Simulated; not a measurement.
# AlGaN2: Sb on a Al site, part 2 of 3

Aim: put Sb on a Al site into a supercell of AlGaN2 (P3m1 host), relax it, and see where its spin, its levels and any extra charge sit.

DFT PBE, scalar-relativistic, plane waves, PAW. The steps go on from the part before.

### Step 4. The neutral defect

The input, input.yaml:

```yaml
crystal:
  lattice:
    - [-4.717924, 2.723895, 5.096894]
    - [4.717924, -2.723895, 5.096894]
    - [4.717924, 8.171684, -5.096893]
  atoms:
    - { symbol: Sb, position: [0.5026658623, 0.4960323534, -0.0026258278], spin: 0.2 }
    - { symbol: Al, position: [1.0012051081, 1.0008062337, 2.95708e-05] }
    - { symbol: Al, position: [0.8415369065, 0.3289457766, 0.1707014233] }
    - { symbol: Al, position: [0.3319340784, 0.8415223942, 0.1730712311] }
    - { symbol: Al, position: [0.1675266087, 0.1649717933, 0.3364350669] }
    - { symbol: Al, position: [0.6687619242, 0.6715299928, 0.3398288572] }
    - { symbol: Al, position: [0.5000863633, 1.0018378506, 0.5014600607] }
    - { symbol: Al, position: [0.9991719314, 0.5007992352, 0.4990881853] }
    - { symbol: Al, position: [0.8305007091, 0.8300557306, 0.6630632822] }
    - { symbol: Al, position: [0.3286659175, 0.3330783413, 0.6596195854] }
    - { symbol: Al, position: [0.1575182136, 0.6698641414, 0.8261073834] }
    - { symbol: Al, position: [0.6716146921, 0.1607549887, 0.8305673233] }
    - { symbol: Ga, position: [0.2414299081, 0.4138782929, 0.1726610327] }
    - { symbol: Ga, position: [0.7540705828, 0.9233538281, 0.169880499] }
    - { symbol: Ga, position: [0.581371128, 0.2512348881, 0.3338893806] }
    - { symbol: Ga, position: [0.0815126538, 0.749600704, 0.3351921755] }
    - { symbol: Ga, position: [0.9142856348, 0.0838652939, 0.5007770917] }
    - { symbol: Ga, position: [0.4136061845, 0.5829463819, 0.499837308] }
    - { symbol: Ga, position: [0.2481367005, 0.9183227758, 0.666940242] }
    - { symbol: Ga, position: [0.7469758406, 0.4157235784, 0.6654386251] }
    - { symbol: Ga, position: [0.5836998152, 0.7551504346, 0.8294696926] }
    - { symbol: Ga, position: [0.0703026445, 0.2425619796, 0.8285691964] }
    - { symbol: Ga, position: [0.9281516275, 0.5840147584, 0.0004640525] }
    - { symbol: Ga, position: [0.4121910644, 0.0737944076, 0.0004627054] }
    - { symbol: "N", position: [0.0580762482, 0.2143469525, 0.1718502734] }
    - { symbol: "N", position: [0.5632358025, 0.7536153608, 0.1884862523], spin: 0.2 }
    - { symbol: "N", position: [0.3905468894, 0.0625527253, 0.3381555042] }
    - { symbol: "N", position: [0.8875060018, 0.556344899, 0.3324278866] }
    - { symbol: "N", position: [0.7229360576, 0.8942640184, 0.5032366913] }
    - { symbol: "N", position: [0.2189919859, 0.3897482275, 0.4952929313] }
    - { symbol: "N", position: [0.0510879687, 0.7260904081, 0.6612548119] }
    - { symbol: "N", position: [0.5553919024, 0.2251041233, 0.6679983568] }
    - { symbol: "N", position: [0.3712603683, 0.5693439081, 0.8066511366], spin: 0.2 }
    - { symbol: "N", position: [0.8865768568, 0.0440350079, 0.8284545163] }
    - { symbol: "N", position: [0.7731109335, 0.3692296363, 0.0014962665], spin: 0.2 }
    - { symbol: "N", position: [0.2204681097, 0.881817907, 3.56868e-05] }
    - { symbol: "N", position: [0.2838201785, 0.2898129224, 0.0011500434], spin: 0.2 }
    - { symbol: "N", position: [0.8123424262, 0.8114682175, -0.0003135636] }
    - { symbol: "N", position: [0.645833085, 0.151181378, 0.1664997142] }
    - { symbol: "N", position: [0.1530062004, 0.6515110496, 0.171527739] }
    - { symbol: "N", position: [0.9827095413, 0.9814363934, 0.3362631895] }
    - { symbol: "N", position: [0.4810840605, 0.4832685735, 0.3337668455] }
    - { symbol: "N", position: [0.3148467378, 0.8162428355, 0.5012583071] }
    - { symbol: "N", position: [0.8140006754, 0.3154606758, 0.499372795] }
    - { symbol: "N", position: [0.6472302086, 0.6464387302, 0.6637487135] }
    - { symbol: "N", position: [0.1479973739, 0.1506775402, 0.6669659595] }
    - { symbol: "N", position: [0.9819009417, 0.4807518135, 0.8293433263] }
    - { symbol: "N", position: [0.480242878, 0.9875229132, 0.834533391] }
magnetization:
  spin_polarized: true
basis:
  ecutwfc: 420
  fft_grid_basis: typed
kpoints:
  mp_grid: { grid: [2, 2, 2] }
hamiltonian:
  xc: pbe
  pseudopotentials: { kind: paw }
scf:
  occupations: { method: gaussian, width: 0.05 }
output:
  forces: true
  stress: false
  eigenvalues: true
  bader: true
  write_density: true
  volumetric_format: npy
  populations: true
```

The run is started by

```sh
dft run input.yaml --threads 4 --pin off --max-ram 10240MiB --backend cpu --events-out ev --progress --plain --runs-dir out
```

Log:

```text
Warning: RAYON_NUM_THREADS=4 ignored (pool sized by the plan → 4); use --threads N
[... 11 set-up lines as earlier in the session ...]
Crystal: 48 atoms, lattice volume = 524.007 Å³
Basis set: ecut = 420 eV, 10241 PW (Γ), exchange–correlation on 100×100×144 points (8 copies of the dense FFT grid, shifted against one another)
Bands: 211, of which v1, the nominal top of the filled ones, is band 162 counted from 1 (161 counted from 0)
[... 2 set-up lines as earlier in the session ...]
Magnetic group: BNS 1.1 (UNI 1), of the structure as read, at distance tolerance 8.1e-5 Å
k-points: 8
[... 9 set-up lines as earlier in the session ...]
Initial density: superposition of atomic densities (chi_scale 0.1, normalization cell, long waves kept (reshape's long-wave potential 0.18 eV rms))
Starting moments: Σ|m| = 1 μB on 5 of 48 sites
[... 2 set-up lines as earlier in the session ...]
SCF iter   1: F=—  HF=-67072.660559 eV  |F-HF|=—  |Δ(HF+E_count)|=         —  Δρ=6.43e-2 (↑6.24e-2 ↓6.43e-2)  dr2=9.22e1  dr2_m=9.37e-2  M=0.000 μB ∫|m|=0.226 μB  β_m=0.30  ethr=3.10e-3  ⟨swp⟩=6.0  Hψ=14297  notcnv=0  defer=129
preconditioner: auto → Resta (q_TF=auto, 2.518 Å⁻¹)  ε∞=4.0  [insulator: Δε(μ)=0.443 eV  Ē_g=16.976 eV  σ=0.050 eV  W_gap=1.00  n_scr=134 (ndim 8)  ℏωp=29.2 eV  f_vac=0.000  D(μ)=0.00/eV (n_scr^D=0)  ε∞_Penn≈4.0]
spin=Collinear: Resta preconditioning applied to the charge; magnetization (m = ρ↑ − ρ↓) channel mixes plain (no charge-response kernel on spin).
SCF iter   2: F=—  HF=-67052.661764 eV  |F-HF|=—  |Δ(HF+E_count)|=    2.00e1  Δρ=3.42e-2 (↑3.32e-2 ↓3.42e-2)  dr2=2.55e1  dr2_m=4.97e-2  M=0.000 μB ∫|m|=0.178 μB  β_m=0.30  ethr=3.10e-3  ⟨swp⟩=2.2  Hψ=6449  notcnv=0  defer=688
SCF iter   3: F=—  HF=-67046.080459 eV  |F-HF|=—  |Δ(HF+E_count)|=    6.58e0  Δρ=1.63e-2 (↑1.63e-2 ↓1.58e-2)  dr2=2.98e0  dr2_m=2.70e-2  M=0.000 μB ∫|m|=0.151 μB  β_m=0.30  ethr=3.10e-3  ⟨swp⟩=3.5  Hψ=5863  notcnv=0  defer=692
SCF iter   4: F=—  HF=-67045.508119 eV  |F-HF|=—  |Δ(HF+E_count)|=   5.72e-1  Δρ=3.53e-3 (↑3.31e-3 ↓3.53e-3)  dr2=1.49e-1  dr2_m=1.48e-2  M=0.000 μB ∫|m|=0.110 μB  β_m=0.30  ethr=9.19e-4  ⟨swp⟩=3.4  Hψ=4331  notcnv=0  defer=700
SCF iter   5: F=—  HF=-67045.549664 eV  |F-HF|=—  |Δ(HF+E_count)|=   4.15e-2  Δρ=2.53e-3 (↑2.32e-3 ↓2.53e-3)  dr2=5.65e-2  dr2_m=8.17e-3  M=0.000 μB ∫|m|=0.086 μB  β_m=0.30  ethr=4.61e-5  ⟨swp⟩=2.7  Hψ=4874  notcnv=0  defer=698
SCF iter   6: F=—  HF=-67045.574537 eV  |F-HF|=—  |Δ(HF+E_count)|=   2.49e-2  Δρ=1.26e-3 (↑1.26e-3 ↓1.05e-3)  dr2=5.38e-3  dr2_m=4.57e-3  M=0.000 μB ∫|m|=0.068 μB  β_m=0.30  ethr=1.74e-5  ⟨swp⟩=2.0  Hψ=4246  notcnv=0  defer=698
SCF iter   7: F=—  HF=-67045.578088 eV  |F-HF|=—  |Δ(HF+E_count)|=   3.55e-3  Δρ=7.90e-4 (↑7.69e-4 ↓7.90e-4)  dr2=1.22e-3  dr2_m=2.59e-3  M=0.000 μB ∫|m|=0.054 μB  β_m=0.30  ethr=1.66e-6  ⟨swp⟩=2.0  Hψ=4334  notcnv=0  defer=698
Mixer restart at iter 7: flushing history
spin-set hold released at iteration 7 (site moments contracting): the magnetisation degrees of freedom join the quasi-Newton model from the next iteration; the mixer history was flushed
SCF iter   8: F=—  HF=-67045.578918 eV  |F-HF|=—  |Δ(HF+E_count)|=   8.30e-4  Δρ=5.94e-4 (↑5.83e-4 ↓5.94e-4)  dr2=6.60e-4  dr2_m=1.49e-3  M=0.000 μB ∫|m|=0.043 μB  β_m=0.65  ethr=3.77e-7  ⟨swp⟩=2.0  Hψ=2955  notcnv=0  defer=698
SCF iter   9: F=—  HF=-67045.580335 eV  |F-HF|=—  |Δ(HF+E_count)|=   1.42e-3  Δρ=7.67e-5 (↑6.83e-5 ↓7.67e-5)  dr2=5.02e-5  dr2_m=1.59e-5  M=0.000 μB ∫|m|=0.007 μB  β_m=0.72  ethr=2.04e-7  ⟨swp⟩=2.0  Hψ=5190  notcnv=0  defer=698
SCF iter  10: F=—  HF=-67045.580745 eV  |F-HF|=—  |Δ(HF+E_count)|=   4.10e-4  Δρ=3.75e-5 (↑3.75e-5 ↓3.65e-5)  dr2=2.12e-5  dr2_m=2.34e-6  M=0.000 μB ∫|m|=0.003 μB  β_m=0.72  ethr=1.55e-8  ⟨swp⟩=2.0  Hψ=5887  notcnv=0  defer=698
SCF iter  11: F=—  HF=-67045.580748 eV  |F-HF|=—  |Δ(HF+E_count)|=   3.30e-6  Δρ=1.14e-5 (↑1.14e-5 ↓8.89e-6)  dr2=1.64e-6  dr2_m=9.71e-8  M=0.000 μB ∫|m|=0.001 μB  β_m=0.69  ethr=6.53e-9  ⟨swp⟩=2.0  Hψ=5159  notcnv=0  defer=698
SCF iter  12: F=—  HF=-67045.580748 eV  |F-HF|=—  |Δ(HF+E_count)|=   3.73e-7  Δρ=3.08e-6 (↑2.89e-6 ↓3.08e-6)  dr2=1.82e-7  dr2_m=6.25e-9  M=0.000 μB ∫|m|=0.000 μB  β_m=0.75  ethr=5.05e-10  ⟨swp⟩=2.0  Hψ=5182  notcnv=0  defer=698
SCF iter  13: F=—  HF=-67045.580748 eV  |F-HF|=—  |Δ(HF+E_count)|=   1.05e-7  Δρ=1.29e-6 (↑1.15e-6 ↓1.29e-6)  dr2=3.16e-8  dr2_m=1.14e-9  M=0.000 μB ∫|m|=0.000 μB  β_m=0.82  ethr=3.09e-11  ⟨swp⟩=13.2  Hψ=17548  notcnv=0
SCF iter  14: F=-67045.580748 eV  HF=-67045.580748 eV  |F-HF|=1.29e-8  |Δ(HF+E_count)|=   1.31e-8  Δρ=9.04e-7 (↑8.94e-7 ↓9.04e-7)  dr2=1.43e-8  dr2_m=2.64e-10  M=0.000 μB ∫|m|=0.000 μB  ethr=9.76e-12  ⟨swp⟩=3.0  Hψ=8536  notcnv=0
SCF 1 converged in 14 iterations: F = -67045.580748 eV  dr2 = 1.43e-8
WARN: the starting moments were not kept: the SCF closed with an absolute magnetisation of 2.7e-5 μB, where they sum to 1 μB in size (5 sites). That is at most 0.1 of that sum. Measured as dr2_m measures the in/out step, that magnetisation stands 6.5e-11 eV from none, at or under the dr2_threshold of 1.0e-7 eV: it is no larger than a step whose dr2_m would equal this threshold. The system may hold no moment; this SCF shows only that its start led to no more than that. To try another start: raise the starting moments (crystal.atoms[].spin, magnetization.per_species, magnetization.initial_magnetization, or on a non-collinear deck that types none of these the spinor_matrix: blocks that start its atoms; where the total moment is fixed, keep their sum and leave initial_magnetization as it is; typed ones take the place of any that the run laid by itself, positive ones on a crystal's lanthanoids without a Hubbard term where scf.initial_density.shell_occupations: [] is typed) or, if the notice of its spin-set hold's release reads "site moments contracting" or "site moments show no strong build", lengthen the hold (scf.mixing.spin_hold: { on: { confirm: 4 } }). Each may lead to a state that holds a moment. A second SCF, from the converged charge density, with the starting moments and any scf.initial_density.shell_occupations laid on it anew, would have followed, and was not run: the deck does not ask for one (magnetization.retry_lost_moments is false, the default). To let it run, set magnetization.retry_lost_moments: true and run the deck again, where that key's refused combinations let it; where memory then withholds it, that run's warning says so.
SCF converged after 14 iterations
Magnetization: 0.0000 μB (162.0000 up, 162.0000 down)
Absolute magnetization: 0.0000 μB (∫|ρ↑−ρ↓|, with the PAW one-centre terms)
Spin contamination: 0.0000 ħ² per cell (⟨S²⟩ above its minimum at these occupations)
Per-site moments (μB) at R_I (Å): [(3.5434890589484906e-7, 0.9021908434222607), (2.417808242315108e-9, 0.7836969870156112), (8.631245150556916e-8, 0.7624874885093516), (6.056317149879298e-8, 0.7684809053531082), (4.316767609021483e-9, 0.7655399809203268), (6.186172342257958e-8, 0.7726989398025274), (-3.1991162634559956e-9, 0.7792448769281611), (-1.406024619290802e-9, 0.7795845783323389), (4.83243590071184e-9, 0.767300835917323), (9.933049499436065e-8, 0.7705530579474611), (7.28658865759466e-8, 0.7630779823965611), (1.0721191232910758e-7, 0.765428983415195), (4.709122729215501e-8, 0.7881916981380009), (5.373769424708681e-8, 0.7939219578781279), (-2.3609260688345944e-9, 0.7964810349266193), (1.4316181051876538e-9, 0.7931366417834561), (-3.184381798260161e-9, 0.7954443249685738), (-2.3686939493364188e-9, 0.7947547288261125), (-4.977975171889158e-10, 0.7967493726508319), (1.5856161052808616e-9, 0.7932928931288942), (7.509604814653963e-8, 0.793797625262761), (6.16985133168091e-8, 0.7907013718149958), (8.199020248991957e-8, 0.7912020884816705), (7.015776116579482e-8, 0.7952238910933416), (1.3303496335711428e-7, 0.7655399809203268), (-6.692258617153407e-7, 0.7684809053531082), (1.3103277401153474e-7, 0.7728921705294464), (4.982943793456151e-8, 0.7848611619344128), (1.4074582005388087e-7, 0.7719877083258792), (1.1693806132787409e-7, 0.7713060020565929), (6.230585380203862e-8, 0.7707034564779958), (6.917412604925894e-8, 0.7862115371454269), (-3.2492983115494155e-6, 0.7630779823965611), (2.3519796403314865e-7, 0.767300835917323), (-3.947902476883156e-6, 0.7624874885093516), (1.8693109364389826e-7, 0.7845322542117268), (-2.449441295220388e-6, 0.7881916981380009), (-2.991605801357483e-8, 0.7944355700058607), (1.419406973107063e-7, 0.7775892675728165), (1.079634757476713e-7, 0.7728628540716304), (7.808152321092739e-8, 0.7740938411612908), (6.142571523411675e-8, 0.7780143919219226), (-1.2824142609784587e-8, 0.7792448769281611), (-2.4229564002711977e-8, 0.7795845783323389), (7.695128156195019e-8, 0.7728156095151587), (6.204570799925843e-8, 0.7793219616826832), (1.346317818849235e-7, 0.7743326670447079), (1.2616003410850368e-7, 0.7761318076847143)]
Free energy (F): -67045.580748 eV
Harris-Foulkes:  -67045.580748 eV  (|F-HF|=1.29e-8)
Internal energy: -67045.580748 eV  (E = F + TS)
E sigma→0 (E₀):  -67045.580748 eV
Fermi energy:    11.653173 eV
--- Per-component energies (eV) ---
  E_band       = -22.533385
  E_kinetic    = 5083.018025
  E_local      = -31589.060176  (includes V_loc(G=0)·N_el)
  E_nonlocal   = 6715.586341
  E_hartree    = 14382.892745
  E_xc         = -2873.551967
  E_vxc        = -2982.054764  (∫ρ·V_xc dr)
  E_paw        = -36693.575165  (= ΣΔE_a)
  E_vpaw       = -6015.819686  (= ΣTr[D̂ρ^β])
  E_aug_tail   = 0.001473  (compensation charges beyond the density's cutoff)
  E_ewald      = -22070.892024
  E_smearing   = -0.000000  (= −TS)
  E_closure    = 0.000000  (closes the sum)
  Σ components = -67045.580748   (vs F -67045.580748, Δ=0.00e0)
--- Forces (eV/Å), atoms counted from 1 ---
  atom   1  Sb     0.02527649    -0.01267989    -0.02199820
  atom   2  Al    -0.00756403    -0.00545481    -0.01628539
  atom   3  Al     0.00335587    -0.03313250     0.00326292
  atom   4  Al     0.01152305     0.00520440    -0.00797806
  atom   5  Al    -0.01426521     0.00893523    -0.01260961
  atom   6  Al     0.00781611    -0.00105532     0.01462097
  atom   7  Al    -0.00378443    -0.00510608     0.00809404
  atom   8  Al     0.00439551    -0.00496640    -0.00342326
  atom   9  Al    -0.00293665     0.01073164     0.00347740
  atom  10  Al     0.01441107     0.01783803    -0.00836882
  atom  11  Al     0.00490024    -0.01192149    -0.01768070
  atom  12  Al     0.03901842     0.03000977     0.00950474
  atom  13  Ga     0.00856971    -0.01570351     0.02205920
  atom  14  Ga     0.02061129     0.00243222     0.01492434
  atom  15  Ga    -0.01789842     0.01758930    -0.00245233
  atom  16  Ga    -0.00888524    -0.00307834     0.00821245
  atom  17  Ga    -0.01393760    -0.01011356    -0.00514220
  atom  18  Ga     0.01066554    -0.00473570     0.00420878
  atom  19  Ga    -0.01578555    -0.00237800     0.00432928
  atom  20  Ga    -0.00412100     0.01079712    -0.00845964
  atom  21  Ga     0.01103244    -0.01185206     0.02296017
  atom  22  Ga     0.00938650    -0.00480202     0.00628594
  atom  23  Ga    -0.02091950     0.01457311    -0.02392899
  atom  24  Ga    -0.00952717    -0.00121726    -0.00020969
  atom  25  N      0.00312697     0.00795232     0.01180067
  atom  26  N     -0.01262244     0.02785986     0.02825779
  atom  27  N      0.00574715    -0.00917902    -0.00015372
  atom  28  N      0.00716727     0.00370394    -0.00482301
  atom  29  N      0.00500577    -0.01156802    -0.01217430
  atom  30  N      0.00152141     0.01598249    -0.00738371
  atom  31  N      0.00316540     0.00302777    -0.00945775
  atom  32  N      0.00100413    -0.01206434     0.00376716
  atom  33  N     -0.03992456     0.00514648     0.01793639
  atom  34  N     -0.00286614    -0.01414175     0.00667263
  atom  35  N      0.00379694    -0.01459858     0.02124603
  atom  36  N      0.00776353     0.00061794     0.00167611
  atom  37  N     -0.02502734     0.00993376    -0.03503118
  atom  38  N      0.01487688     0.00093094    -0.00418734
  atom  39  N     -0.00188050    -0.00855941     0.00684480
  atom  40  N     -0.02092985    -0.00174908     0.00842728
  atom  41  N      0.00547305     0.00803959    -0.00053656
  atom  42  N     -0.00942348    -0.02598714    -0.00458683
  atom  43  N     -0.00438114     0.00055868    -0.01442960
  atom  44  N      0.00392142     0.01449616    -0.00392229
  atom  45  N     -0.01258284    -0.00134192    -0.01513554
  atom  46  N      0.01596119     0.00673128     0.00586227
  atom  47  N     -0.00775935     0.01079660     0.01997854
  atom  48  N      0.00750434    -0.00648779    -0.01404479
  max |Σ_I F_I| component: 2.47e-5 eV/Å
--- Band table (eV; the first three rows and the last of 16) ---
[... 4 lines left out ...]
--- Löwdin populations: 48 sites ---
  site symbol       q [e]    m [muB]
     0     Sb     13.6745     0.0000
     1     Al      1.8764     0.0000
     2     Al      1.9083     0.0000
     3     Al      1.8994     0.0000
     4     Al      1.8869     0.0000
     5     Al      1.9017     0.0000
     6     Al      1.8819    -0.0000
     7     Al      1.8803     0.0000
     8     Al      1.8875     0.0000
     9     Al      1.9071     0.0000
    10     Al      1.9015     0.0000
    11     Al      1.9120     0.0000
    12     Ga     12.2548     0.0000
    13     Ga     12.2599     0.0000
    14     Ga     12.2394     0.0000
    15     Ga     12.2441     0.0000
    16     Ga     12.2399     0.0000
    17     Ga     12.2394     0.0000
    18     Ga     12.2388     0.0000
    19     Ga     12.2448     0.0000
    20     Ga     12.2614     0.0000
    21     Ga     12.2574     0.0000
    22     Ga     12.2635     0.0000
    23     Ga     12.2659     0.0000
    24      N      5.9666     0.0000
    25      N      5.9222    -0.0000
    26      N      5.9646     0.0000
    27      N      5.9521     0.0000
    28      N      5.9638     0.0000
    29      N      5.9634     0.0000
    30      N      5.9652     0.0000
    31      N      5.9498     0.0000
    32      N      5.9329    -0.0000
    33      N      5.9643     0.0000
    34      N      5.9441    -0.0000
    35      N      5.9542     0.0000
    36      N      5.7856    -0.0000
    37      N      5.8073    -0.0000
    38      N      5.8189     0.0000
    39      N      5.8226     0.0000
    40      N      5.8223     0.0000
    41      N      5.8194     0.0000
    42      N      5.8182    -0.0000
    43      N      5.8181    -0.0000
    44      N      5.8231     0.0000
    45      N      5.8181     0.0000
    46      N      5.8219     0.0000
    47      N      5.8192     0.0000
  spilling = 0.003813 (of n_electrons = 324.000000)
--- Bader charges: 48 sites ---
  site symbol  charge [e]  shift [e]    m [muB]
     0     Sb      1.4732     0.0007     0.0000
     1     Al      2.4324     0.0011     0.0000
     2     Al      2.4379     0.0015     0.0000
     3     Al      2.4383     0.0014     0.0000
     4     Al      2.4403     0.0015     0.0000
     5     Al      2.4362     0.0013     0.0000
     6     Al      2.4344     0.0012     0.0000
     7     Al      2.4349     0.0012     0.0000
     8     Al      2.4405     0.0016     0.0000
     9     Al      2.4358     0.0013     0.0000
    10     Al      2.4388     0.0015     0.0000
    11     Al      2.4374     0.0014     0.0000
    12     Ga      1.5685     0.0130     0.0000
    13     Ga      1.5665     0.0128     0.0000
    14     Ga      1.5679     0.0129     0.0000
    15     Ga      1.5626     0.0129     0.0000
    16     Ga      1.5652     0.0129     0.0000
    17     Ga      1.5655     0.0129     0.0000
    18     Ga      1.5679     0.0129     0.0000
    19     Ga      1.5618     0.0131     0.0000
    20     Ga      1.5674     0.0130     0.0000
    21     Ga      1.5664     0.0129     0.0000
    22     Ga      1.5711     0.0130     0.0000
    23     Ga      1.5611     0.0130     0.0000
    24      N     -2.2152     0.0018     0.0000
    25      N     -1.9633     0.0025     0.0000
    26      N     -2.2186     0.0018     0.0000
    27      N     -2.2082     0.0020     0.0000
    28      N     -2.2169     0.0018     0.0000
    29      N     -2.2162     0.0018     0.0000
    30      N     -2.2188     0.0018     0.0000
    31      N     -2.2075     0.0022     0.0000
    32      N     -1.9752     0.0025     0.0000
    33      N     -2.2137     0.0018     0.0000
    34      N     -1.9915     0.0022     0.0000
    35      N     -2.2074     0.0021     0.0000
    36      N     -1.5773     0.0105     0.0000
    37      N     -1.7665     0.0087     0.0000
    38      N     -1.7861     0.0097     0.0000
    39      N     -1.7885     0.0097     0.0000
    40      N     -1.7894     0.0099     0.0000
    41      N     -1.7873     0.0097     0.0000
    42      N     -1.7875     0.0097     0.0000
    43      N     -1.7870     0.0097     0.0000
    44      N     -1.7899     0.0100     0.0000
    45      N     -1.7861     0.0096     0.0000
    46      N     -1.7880     0.0097     0.0000
    47      N     -1.7860     0.0096     0.0000
  estimated error of the sums over rays = 5.6e-4 e
```

Run time: 1.9 min. Hardware: 4 threads of AMD EPYC 9R45 (Zen 5), shared host; peak memory 3.2 GiB.

Density of the defect cell less that of the perfect one in a lattice plane of the grid's cell (edges 7.46 and 7.46 Å, at 0.000 of the third edge), which holds Sb and Al and Ga and N.

Ten even steps from ' ' (-7.05 e/Å³) to '@' (22.62 e/Å³):
```
::::::::::::::::::::::::::::::::::::::::::::::::
::::::::::::::::::::::::::::::::::::::::::::::::
::::::::::::::::::::::::::::::::::::::::::::::::
::::::::::::::::::::::::::::::::::::::::::::::::
::::::::::::::::::::::::::::::::::::::::::::::::
::::::::::::::::::::::::::::::::::::::::::::::::
::::::::::::::::::::::::::::::::::::::::::::::::
::::::::::::::::::::::::::::::::::::::::::  ..++
::::::::::::::::::::::==++==--::::::::::::  ..--
::::::::::::::::::::--**@@##--::::::::::::::::::
::::::::::::::::::::::==**==::::::..::::::::::::
::::::::::::::::::::::::::::::::....::::::::::::
::::::::::::::::....::::::::::::..::::--::::::::
::::::::::::::::::..::::::::::::::::::::::::::::
::::::::::::::::::::::::::::::::::::::::::::::::
::::::::::::::::::::::::::::::::::::::::::::::::
::::::::::::::::::::..::::::::::::::::::::::::::
::::::::::::::::::::  ..::::::::::::::::::::::::
::::::::::::::::::====::::::::::::::::::::::::::
::::::::::::::::::::::::::::::::::::::::::::::::
```
Columns run along the first of these edges and rows up along the second, over one cell in 24 and 20 even steps from the bottom left corner. Atoms in the plane (fractional): Sb at (0.50, 0.50), Al at (0.00, 0.00), Ga at (0.93, 0.58), Ga at (0.41, 0.07), N at (0.77, 0.37), N at (0.22, 0.88), N at (0.28, 0.29), N at (0.81, 0.81).

[end of part 2 of 3]
